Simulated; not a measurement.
# CH₂AlClOS: trial inputs and their diagnosis

Aim: try 3 inputs for CH₂AlClOS as typed, read how each ends, and find what has to change.

The runs use an electronic-structure code, Gaussian basis; the settings change from run to run.

### Step 1. The relaxed structure

The geometry comes from an earlier relaxation with PBE0-D4 in a triple-zeta def2 set; it is a stationary point, not always the lowest conformer.

SMILES `S[CH]1[O][Al]1[Cl]`, 7 atoms, charge 0, spin multiplicity 1.

Atoms are counted from 1 here; the program's logs count them from 0.

Bond lengths: S1–C2 1.764 Å, S1–H6 1.349 Å, C2–O3 1.500 Å, C2–Al4 1.879 Å, C2–H7 1.088 Å, O3–Al4 1.690 Å, Al4–Cl5 2.060 Å. Angles: C2–S1–H6 99.2°, S1–C2–O3 116.7°, S1–C2–Al4 120.8°, S1–C2–H7 112.3°, O3–C2–Al4 58.8°, O3–C2–H7 110.6°, Al4–C2–H7 124.4°, C2–O3–Al4 71.9°, C2–Al4–O3 49.4°, C2–Al4–Cl5 167.7°, O3–Al4–Cl5 143.0°.

### Step 2. Try 1

Input file in.yaml:

```yaml
crystal:
  periodic: [false, false, false]
  atoms:
    - {symbol: S, position_ang: [-0.738795, 0.075473, 0.913747]}
    - {symbol: C, position_ang: [0.210545, 0.086905, 0.276019]}
    - {symbol: O, position_ang: [0.333511, -0.747798, -0.329229]}
    - {symbol: Al, position_ang: [0.006812, 0.153797, -1.022154]}
    - {symbol: Cl, position_ang: [-0.238569, 0.437124, -2.048715]}
    - {symbol: H, position_ang: [-0.357666, -0.438214, 1.501312]}
    - {symbol: H, position_ang: [0.743000, 0.244453, 0.615902]}
basis:
  gaussian: {orbitals: def2-SVPD}
magnetization: {spin_polarized: true, initial_magnetization: 2}
hamiltonian: {xc: {name: PBE0}}
output: {forces: true}
```

Started as:

```
dft run in.yaml --threads 2 --pin off --events-out ev --progress --plain --max-ram 4352MiB
```

The program printed, shortened:

```text
Functional definition: PBE0
  name "PBE0"
  cite "Adamo & Barone, J. Chem. Phys. 110, 6158 (1999) doi:10.1063/1.478522"
  cite "Perdew, Burke & Ernzerhof, Phys. Rev. Lett. 77, 3865 (1996) doi:10.1103/PhysRevLett.77.3865"
  parent pbe
[...]
1288 factors; integrals over basis functions are off by at most 5.1e-4 eV
[...]
mean field -32934.65030905 eV, -1210.3260749497 hartree, gradient 2.5e-5 eV, S^2 2.003297; 6 other end points of the search recorded, 0 dependent functions left out
[...]
reference -32934.65034021 eV, -1210.3260760950 hartree; 32, 30 occupied and 105, 107 virtual orbitals, 1288 factors
Total energy: -32934.65034021 eV, -1210.3260760950 hartree
Atom 0 at    -0.738795     0.075473     0.913747 Å, force   -95.247049    33.824132    18.743672 eV/Å
Atom 1 at     0.210545     0.086905     0.276019 Å, force    19.336771     7.114157   -21.073590 eV/Å
Atom 2 at     0.333511    -0.747798    -0.329229 Å, force    24.974439   -76.265472    10.266957 eV/Å
Atom 3 at     0.006812     0.153797    -1.022154 Å, force    22.505455    -3.457506   109.081685 eV/Å
Atom 4 at    -0.238569     0.437124    -2.048715 Å, force   -44.285015    51.527285  -184.173257 eV/Å
Atom 5 at    -0.357666    -0.438214     1.501312 Å, force    19.739887   -31.735102    36.020300 eV/Å
Atom 6 at     0.743000     0.244453     0.615902 Å, force    52.975512    18.992506    31.134233 eV/Å
Dipole moment:    -0.256724    -0.518737     0.316572 e Å
```

Run time: 16 s. Hardware: 2 threads of Arm Neoverse V1, shared host; peak memory 0.52 GiB.

What is wrong: The run converged, but a converged run isn't a right one. The geometry is squeezed well below its size. The shortest distance is 0.65 Å (C2–H7), against 1.09 Å in the relaxed molecule. It also asks for charge 0 and multiplicity 3, another species or state than the molecule above. Its energy is no property of the relaxed molecule. Fix: use the relaxed coordinates, and set charge and spin to those of the species named.

### Step 3. Try 2

Input file in.yaml:

```yaml
crystal:
  periodic: [false, false, false]
  atoms:
    - {symbol: S, position_ang: [-1.055422, 0.125788, 1.522911]}
    - {symbol: C, position_ang: [0.300779, 0.144841, 0.394313]}
    - {symbol: O, position_ang: [0.476445, -1.068282, -0.470327]}
    - {symbol: Al, position_ang: [0.009731, 0.219711, -1.460221]}
    - {symbol: Cl, position_ang: [-0.397615, 0.728541, -3.414524]}
    - {symbol: H, position_ang: [-0.510951, -0.626020, 2.502187]}
    - {symbol: H, position_ang: [1.238333, 0.407422, 0.879860]}
basis:
  gaussian: {orbitals: cc-pVDZ}
magnetization: {spin_polarized: true, initial_magnetization: 1}
hamiltonian: {xc: {name: r2SCAN0}, dispersion: d4}
```

The command is unchanged.

The program printed:

```text
Error: a molecule whose nuclei and cores have a total charge of 62 cannot have a net charge of 0 together with 1 unpaired electrons
```

Wall time 0.05 s (2 threads of Arm Neoverse V1, shared host).

**Diagnosis.** Refused before any calculation. The number of unpaired electrons doesn't fit the electron count. Fix: make charge and initial_magnetization agree: an even electron count takes an even number of unpaired electrons.

### Step 4. Try 3

Input file in.yaml:

```yaml
crystal:
  periodic: [false, false, false]
  atoms:
    - {symbol: S, position_ang: [-1.994459, 0.237704, 2.877887]}
    - {symbol: C, position_ang: [0.568390, 0.273710, 0.745145]}
    - {symbol: O, position_ang: [0.900351, -2.018762, -0.888789]}
    - {symbol: Al, position_ang: [0.018389, 0.415193, -2.759418]}
    - {symbol: Cl, position_ang: [-0.751384, 1.376743, -6.452518]}
    - {symbol: H, position_ang: [-0.965559, -1.183008, 4.728449]}
    - {symbol: H, position_ang: [2.340112, 0.769916, 1.662696]}
basis:
  gaussian: {orbitals: aug-cc-pVTZ, fitting: {mean_field: cc-pVTZ-jkfit}}
hamiltonian: {xc: {name: B97M-V}}
scf: {lower_state_search: off}
output: {forces: true}
```

Same command.

The program printed, shortened:

```text
Functional definition: B97M-V
  name "B97M-V"
  cite "Mardirossian & Head-Gordon, J. Chem. Phys. 142, 074111 (2015) doi:10.1063/1.4907719"
  cite "Becke, J. Chem. Phys. 107, 8554 (1997) doi:10.1063/1.475007"
  cite "Vydrov & Van Voorhis, J. Chem. Phys. 133, 244103 (2010) doi:10.1063/1.3521275"
  # Of w^i u^j: cxij and so on, Table III.
[...]
  gx(w, u) = cx00 + cx01*u + cx02*u^2 + (cx10 + cx11*u)*w
  gss(w, u) = css00 + css02*u^2 + css10*w + (css32*w^3 + css42*w^4)*u^2
  gos(w, u) = cos00 + cos01*u + cos03*u^3 + cos10*w + cos32*w^3*u^2
[...]
      + integral(e_c_pw_mod_opposite_spin*gos(b97_w_opposite, b97_u_opposite)) + vv10(b, c)
[...]
581 factors; integrals over basis functions are off by at most 8.0e-1 eV
[...]
mean field -33044.22203060 eV, -1214.3527614463 hartree, gradient 1.9e-6 eV, S^2 0.000000; 0 other end points of the search recorded, 0 dependent functions left out
[...]
reference -33044.22217331 eV, -1214.3527666908 hartree; 31, 31 occupied and 257, 257 virtual orbitals, 581 factors
Total energy: -33044.22217331 eV, -1214.3527666908 hartree
Atom 0 at    -1.994459     0.237704     2.877887 Å, force     1.781025    -1.384061     1.235345 eV/Å
Atom 1 at     0.568390     0.273710     0.745145 Å, force     1.787417    -0.032362     0.880085 eV/Å
Atom 2 at     0.900351    -2.018762    -0.888789 Å, force    -0.270694     1.613803     0.303840 eV/Å
Atom 3 at     0.018389     0.415193    -2.759418 Å, force     0.133703    -0.520454     0.102967 eV/Å
Atom 4 at    -0.751384     1.376743    -6.452518 Å, force     0.105142    -0.134598     0.496654 eV/Å
Atom 5 at    -0.965559    -1.183008     4.728449 Å, force    -0.977401     1.365042    -1.784758 eV/Å
Atom 6 at     2.340112     0.769916     1.662696 Å, force    -2.559191    -0.907371    -1.234133 eV/Å
Dipole moment:     0.214018     0.343942     0.876840 e Å
Checks for a lower state left out: stability, starts, cluster_reference, orbital_swaps, neighbouring_geometries, increment
```

Wall time 57 s (2 threads of Arm Neoverse V1, shared host).

**Diagnosis.** It ended without an error, which proves nothing about the input. The coordinates are in bohr but typed as ångström. The shortest distance is 2.06 Å (C2–H7), against 1.09 Å in the relaxed molecule. Its energy is no property of the relaxed molecule. To mend it, take the coordinates from the file in ångström.

### Step 5. How the tries ended

```
try               level      ended                                                            cause    time
  1      PBE0/def2-SVPD  converged                     the geometry is squeezed well below its size    16 s
  2     r2SCAN0/cc-pVDZ    refused  the number of unpaired electrons doesn't fit the electron count  0.05 s
  3  B97M-V/aug-cc-pVTZ  converged                the coordinates are in bohr but typed as ångström    57 s
```

**Reading.** 2 converged, 1 refused. A refusal costs next to no computing time. The dangerous case is the input that converges on a wrong geometry, charge, spin, basis or grid: often only a look at the input shows it.
